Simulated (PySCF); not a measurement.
# CF3SO2Cl: NMR shifts in gas and solvents

Aim: compute the NMR shifts of CF3SO2Cl (`O=S(=O)(Cl)C(F)(F)F`), and see what a dielectric continuum does where one was used.

Programs: PySCF 2.14.0, with density-fitted response routines of our own. Each step states its level of theory. These are calculated values for one molecule, in the gas phase or a continuum, unless marked as measured. Atoms are numbered from 0 throughout.

**The experiment to reproduce.**

From G. Saielli, R. Bini, A. Bagno, Computational 19F NMR. 2. Organic compounds, RSC Adv. 2014, ESI (exp. from Berger-Braun-Kalinowski 1994 and Everett 1995): 19F shift of F5, F6, F7 against CFCl3 (phase not stated) -75.5 ppm.

The results are compared with them further down.

## 1. The molecule as given

8 atoms, charge 0, multiplicity 1; geometry from: GFN2-xTB. The atoms were then displaced at random by about 0.01 Å, so the start is not that level's minimum.

Bonds of the start (Å): O0–S1 1.43, S1–O2 1.42, S1–Cl3 2.02, S1–C4 1.87, C4–F5 1.31, C4–F6 1.33, C4–F7 1.31.

## 2. Optimising the geometry at PBE0-D3(BJ)/def2-TZVP

What the job is given:

```
{"job": {"xc": "PBE0", "basis": "def2-TZVP", "d3": "d3bj", "grid": 2, "shake": 0.01, "kind": "geom"}, "charge": 0, "multiplicity": 1}
O      1.462770    -0.277180     1.307570
S      0.937820    -0.130900    -0.019100
O      1.278120    -1.065510    -1.027750
Cl     1.348860     1.728790    -0.691390
C     -0.930120    -0.079050     0.069750
F     -1.344640    -1.242390     0.510240
F     -1.288500     0.872420     0.920000
F     -1.409180     0.174670    -1.121790
```

Command:

```sh
$ OMP_NUM_THREADS=1 python probes_run.py task.json out
```

The driver reads the jobs from task.json and runs them one after another.

Log:

```text
step   0  E = -1345.93147927  max force = 0.021718
step   1  E = -1345.92897129  max force = 0.020269
step   2  E = -1345.93195713  max force = 0.005539
step   3  E = -1345.93276437  max force = 0.004045
step   4  E = -1345.93281688  max force = 0.001804
step   5  E = -1345.93282717  max force = 0.000629
step   6  E = -1345.93282950  max force = 0.000282
optimisation converged
```

Run time: 2.9 min. Hardware: 1 thread of Arm Neoverse V2, shared host; peak memory 1.2 GiB.

Step by step: (the energy doesn't fall at every step)

| step | energy from step 0 (eV) | largest force component (eV/Å) |
| --- | --- | --- |
| 0 | 0.0000 | 1.1168 |
| 1 | 0.0682 | 1.0423 |
| 2 | -0.0130 | 0.2848 |
| 3 | -0.0350 | 0.2080 |
| 4 | -0.0364 | 0.0928 |
| 5 | -0.0367 | 0.0323 |
| 6 | -0.0367 | 0.0145 |

Close pairs (by a distance rule), those that changed most:

| bond | before (Å) | after (Å) | change (Å) |
| --- | --- | --- | --- |
| O0–S1 | 1.434 | 1.419 | -0.016 |
| C4–F6 | 1.325 | 1.316 | -0.009 |
| C4–F5 | 1.311 | 1.319 | +0.008 |
| C4–F7 | 1.309 | 1.317 | +0.007 |
| S1–C4 | 1.871 | 1.866 | -0.004 |
| S1–O2 | 1.417 | 1.419 | +0.002 |
| S1–Cl3 | 2.020 | 2.019 | -0.001 |

The final coordinates are the input of the step that follows.

| at the end point | value |
| --- | --- |
| point group (found at 0.08 Å tolerance) | Cs |
| rotational constants (GHz, main isotopes) | 2.097, 1.345, 1.179 |
| dipole moment (D) | 1.75 |

## 3. Nuclear shieldings: PBE0/pcSseg-2

What the job is given:

```
{"job": {"kind": "nmr", "xc": "PBE0", "basis": "pcSseg-2"}, "charge": 0, "multiplicity": 1}
O      1.002643    -0.546854     1.592855
S      0.894203    -0.290592     0.201818
O      1.356254    -1.190376    -0.793101
Cl     1.663567     1.537046    -0.177072
C     -0.901903     0.065603    -0.159242
F     -1.563546    -1.053366     0.064988
F     -1.343018     1.015634     0.638225
F     -1.045066     0.428819    -1.416556
```

Level: GIAO PBE0/pcSseg-2 NMR shielding, non-relativistic, gas phase.

Log:

```text
coarse grid: 9768 points
cycle   1  E = -1345.5525090754  dE =  2.249e+00  |g| = 1.470e+00  |ddm| = 2.477e+00
cycle   2  E = -1344.2026644662  dE =  1.350e+00  |g| = 3.168e+00  |ddm| = 2.396e+00
cycle   3  E = -1345.9171415993  dE = -1.714e+00  |g| = 2.274e-01  |ddm| = 1.791e+00
cycle   4  E = -1345.9216324657  dE = -4.491e-03  |g| = 1.739e-01  |ddm| = 2.381e-01
cycle   5  E = -1345.9266567307  dE = -5.024e-03  |g| = 2.144e-02  |ddm| = 9.823e-02
cycle   6  E = -1345.9267404097  dE = -8.368e-05  |g| = 5.857e-03  |ddm| = 1.880e-02
cycle   7  E = -1345.9267466762  dE = -6.266e-06  |g| = 1.804e-03  |ddm| = 4.775e-03
final grid: 91928 points
cycle   8  E = -1345.9267977648  dE = -7.784e-05  |g| = 7.771e-03  |ddm| = 2.363e-02
cycle   9  E = -1345.9267821760  dE =  1.559e-05  |g| = 1.167e-02  |ddm| = 1.057e-02
cycle  10  E = -1345.9268065961  dE = -2.442e-05  |g| = 1.861e-03  |ddm| = 7.307e-03
cycle  11  E = -1345.9268071276  dE = -5.315e-07  |g| = 5.134e-04  |ddm| = 1.256e-03
cycle  12  E = -1345.9268071760  dE = -4.838e-08  |g| = 1.273e-04  |ddm| = 3.948e-04
cycle  13  E = -1345.9268071783  dE = -2.370e-09  |g| = 6.057e-05  |ddm| = 1.040e-04
cycle  14  E = -1345.9268071789  dE = -5.793e-10  |g| = 2.143e-05  |ddm| = 4.023e-05
converged SCF energy = -1345.9268071789

GIAO shielding tensors (ppm)
atom      isotropic    diamagn.    paramagn.     s11        s22        s33       span
  0 O       58.333     392.585    -334.253    -32.420     83.402    124.016    156.436
  1 S      165.765    1046.666    -880.901    -17.635    100.916    414.015    431.650
  2 O       57.976     392.558    -334.582    -32.671     82.459    124.139    156.810
  3 Cl     387.260    1146.546    -759.286     21.867    139.985    999.928    978.061
  4 C       54.036     246.808    -192.773     42.478     57.992     61.637     19.159
  5 F      262.966     466.250    -203.284    204.720    245.141    339.036    134.316
  6 F      258.146     466.808    -208.662    203.854    230.564    340.019    136.165
  7 F      258.312     466.739    -208.428    203.941    230.739    340.255    136.314
```

Wall time 37 s (1 thread of Arm Neoverse V2, shared host); peak memory 1.4 GiB.

Shifts follow as δ = σ(reference) − σ, with reference shieldings (ppm) from runs at the same level and on the same kind of geometry: 13C TMS 186.0, 19F CFCl3 174.3, 17O H2O 329.5, 33S CS2 513, 35Cl HCl 946. The references are single molecules in the gas phase, so shifts against H2O, NH3, PH3, H3PO4 or CFCl3 are not on the usual liquid scales and can be off by tens of ppm. Atoms listed in one row are averaged.

| atoms | environment | σ (ppm) | δ (ppm) | measured |
| --- | --- | --- | --- | --- |
| C4 | CF3 carbon | 54.0 | 132.0 | – |
| O0, O2 | S=O oxygen | 58.2 | 271.4 | – |
| S1 | sulfonyl sulfur | 166 | 347 | – |
| Cl3 | chlorine bonded to S | 387 | 558 | – |
| F5, F6, F7 | fluorine of an SCF3 group | 259.8 | -85.5 | -75.5 |

Measured values: G. Saielli, R. Bini, A. Bagno, Computational 19F NMR. 2. Organic compounds, RSC Adv. 2014, ESI (exp. from Berger-Braun-Kalinowski 1994 and Everett 1995), against CFCl3.

Charges from the same density, by scheme (e):

| atoms | Mulliken | IAO | Hirshfeld | ESP fit |
| --- | --- | --- | --- | --- |
| O0, O2 | -0.39 | -0.83 | -0.26 | -0.32 |
| S1 | 0.86 | 1.99 | 0.46 | 0.61 |
| Cl3 | -0.09 | -0.23 | -0.01 | -0.01 |
| C4 | 0.58 | 0.64 | 0.24 | 0.24 |
| F5, F6, F7 | -0.19 | -0.25 | -0.06 | -0.07 |

Mayer bond orders: O0–S1 1.82, S1–O2 1.82, S1–Cl3 1.00, S1–C4 0.74, C4–F5 1.08, C4–F6 1.09, C4–F7 1.09.

## 4. Shielding tensors: KT3/pcSseg-2

The job, as its differences from that of step 3:

```diff
@@ -1,2 +1,2 @@
-{"job": {"kind": "nmr", "xc": "PBE0", "basis": "pcSseg-2"}, "charge": 0, "multiplicity": 1}
+{"job": {"kind": "nmr", "xc": "KT3", "basis": "pcSseg-2", "pop": false}, "charge": 0, "multiplicity": 1}
 O      1.002643    -0.546854     1.592855
```

Level: GIAO KT3/pcSseg-2 NMR shielding, non-relativistic, gas phase.

Log:

```text
coarse grid: 9768 points
cycle   1  E = -1358.1340870358  dE =  2.205e+00  |g| = 1.680e+00  |ddm| = 2.469e+00
cycle   2  E = -1354.6779673235  dE =  3.456e+00  |g| = 4.559e+00  |ddm| = 3.517e+00
cycle   3  E = -1358.5496417873  dE = -3.872e+00  |g| = 5.588e-01  |ddm| = 3.076e+00
cycle   4  E = -1358.5836203761  dE = -3.398e-02  |g| = 3.821e-01  |ddm| = 6.411e-01
cycle   5  E = -1358.6099122557  dE = -2.629e-02  |g| = 9.130e-02  |ddm| = 2.775e-01
cycle   6  E = -1358.6115442612  dE = -1.632e-03  |g| = 2.495e-02  |ddm| = 9.268e-02
cycle   7  E = -1358.6116911482  dE = -1.469e-04  |g| = 9.181e-03  |ddm| = 2.874e-02
cycle   8  E = -1358.6117065364  dE = -1.539e-05  |g| = 2.420e-03  |ddm| = 7.233e-03
cycle   9  E = -1358.6117071098  dE = -5.734e-07  |g| = 1.570e-03  |ddm| = 2.208e-03
final grid: 91928 points
cycle  10  E = -1358.6336417056  dE = -4.812e-04  |g| = 4.321e-02  |ddm| = 8.220e-02
cycle  11  E = -1358.6327869756  dE =  8.547e-04  |g| = 7.770e-02  |ddm| = 6.736e-02
cycle  12  E = -1358.6338589519  dE = -1.072e-03  |g| = 1.447e-02  |ddm| = 5.615e-02
cycle  13  E = -1358.6338974631  dE = -3.851e-05  |g| = 5.534e-03  |ddm| = 1.115e-02
cycle  14  E = -1358.6339020817  dE = -4.619e-06  |g| = 1.428e-03  |ddm| = 3.346e-03
cycle  15  E = -1358.6339024506  dE = -3.688e-07  |g| = 5.145e-04  |ddm| = 1.168e-03
cycle  16  E = -1358.6339024965  dE = -4.597e-08  |g| = 1.801e-04  |ddm| = 4.013e-04
cycle  17  E = -1358.6339025023  dE = -5.796e-09  |g| = 5.928e-05  |ddm| = 1.657e-04
cycle  18  E = -1358.6339025032  dE = -8.799e-10  |g| = 9.322e-06  |ddm| = 5.716e-05
converged SCF energy = -1358.6339025032

GIAO shielding tensors (ppm)
atom      isotropic    diamagn.    paramagn.     s11        s22        s33       span
  0 O       48.597     394.289    -345.692    -41.214     67.917    119.090    160.304
  1 S      207.813    1050.003    -842.190     32.405    143.399    447.636    415.230
  2 O       48.244     394.261    -346.017    -41.452     67.005    119.179    160.631
  3 Cl     398.091    1148.637    -750.546     44.298    157.322    992.653    948.354
  4 C       53.170     248.180    -195.010     39.622     57.968     61.921     22.300
  5 F      250.092     468.040    -217.947    194.698    226.854    328.726    134.028
  6 F      246.050     468.498    -222.448    194.244    212.651    331.255    137.011
  7 F      246.214     468.431    -222.217    194.336    212.806    331.499    137.163
```

Run time: 45 s. Hardware: 1 thread of Arm Neoverse V2, shared host; peak memory 1 GiB.

Key values: δ C4 130.1, O0 276.9, S1 327, Cl3 544 ppm (means over like atoms).

## 5. Shielding tensors: wB97X-D/pcSseg-2

The job, as its differences from that of step 4:

```diff
@@ -1,2 +1,2 @@
-{"job": {"kind": "nmr", "xc": "KT3", "basis": "pcSseg-2", "pop": false}, "charge": 0, "multiplicity": 1}
+{"job": {"kind": "nmr", "xc": "wB97X-D", "basis": "pcSseg-2", "pop": false}, "charge": 0, "multiplicity": 1}
 O      1.002643    -0.546854     1.592855
```

Method: GIAO wB97X-D/pcSseg-2 NMR shielding, non-relativistic, gas phase.

Log:

```text
coarse grid: 9768 points
cycle   1  E = -1346.0689979839  dE =  2.395e+00  |g| = 1.611e+00  |ddm| = 2.443e+00
cycle   2  E = -1345.4343648673  dE =  6.346e-01  |g| = 2.621e+00  |ddm| = 2.067e+00
cycle   3  E = -1346.5322142100  dE = -1.098e+00  |g| = 1.402e-01  |ddm| = 1.286e+00
cycle   4  E = -1346.5341520189  dE = -1.938e-03  |g| = 9.985e-02  |ddm| = 1.219e-01
cycle   5  E = -1346.5356803517  dE = -1.528e-03  |g| = 1.272e-02  |ddm| = 4.918e-02
cycle   6  E = -1346.5357122491  dE = -3.190e-05  |g| = 3.585e-03  |ddm| = 1.086e-02
cycle   7  E = -1346.5357154002  dE = -3.151e-06  |g| = 1.124e-03  |ddm| = 3.890e-03
final grid: 91928 points
cycle   8  E = -1346.5386126161  dE = -1.956e-04  |g| = 1.170e-02  |ddm| = 3.606e-02
cycle   9  E = -1346.5386133100  dE = -6.939e-07  |g| = 1.175e-02  |ddm| = 9.749e-03
cycle  10  E = -1346.5386313589  dE = -1.805e-05  |g| = 9.866e-04  |ddm| = 4.567e-03
cycle  11  E = -1346.5386315199  dE = -1.610e-07  |g| = 3.418e-04  |ddm| = 6.670e-04
cycle  12  E = -1346.5386315458  dE = -2.590e-08  |g| = 9.692e-05  |ddm| = 3.179e-04
cycle  13  E = -1346.5386315479  dE = -2.100e-09  |g| = 4.548e-05  |ddm| = 1.004e-04
cycle  14  E = -1346.5386315483  dE = -4.077e-10  |g| = 1.807e-05  |ddm| = 3.986e-05
converged SCF energy = -1346.5386315483

GIAO shielding tensors (ppm)
atom      isotropic    diamagn.    paramagn.     s11        s22        s33       span
  0 O       62.317     392.694    -330.377    -27.474     88.165    126.261    153.735
  1 S      161.642    1046.350    -884.708    -22.892     95.502    412.316    435.208
  2 O       61.923     392.660    -330.737    -27.753     87.149    126.374    154.128
  3 Cl     376.136    1146.730    -770.594      0.387    121.125   1006.894   1006.507
  4 C       53.927     246.722    -192.795     42.390     57.919     61.473     19.084
  5 F      267.069     465.910    -198.840    207.826    250.264    343.117    135.290
  6 F      262.127     466.541    -204.414    206.935    235.797    343.649    136.714
  7 F      262.269     466.470    -204.202    206.986    235.957    343.864    136.878
```

Run time: 45 s. Hardware: 1 thread of Arm Neoverse V2, shared host; peak memory 1.6 GiB.

Key values: δ C4 132.4, O0 266.1, S1 349, Cl3 565 ppm (means over like atoms).

(Part 1 of 2 ends here.)
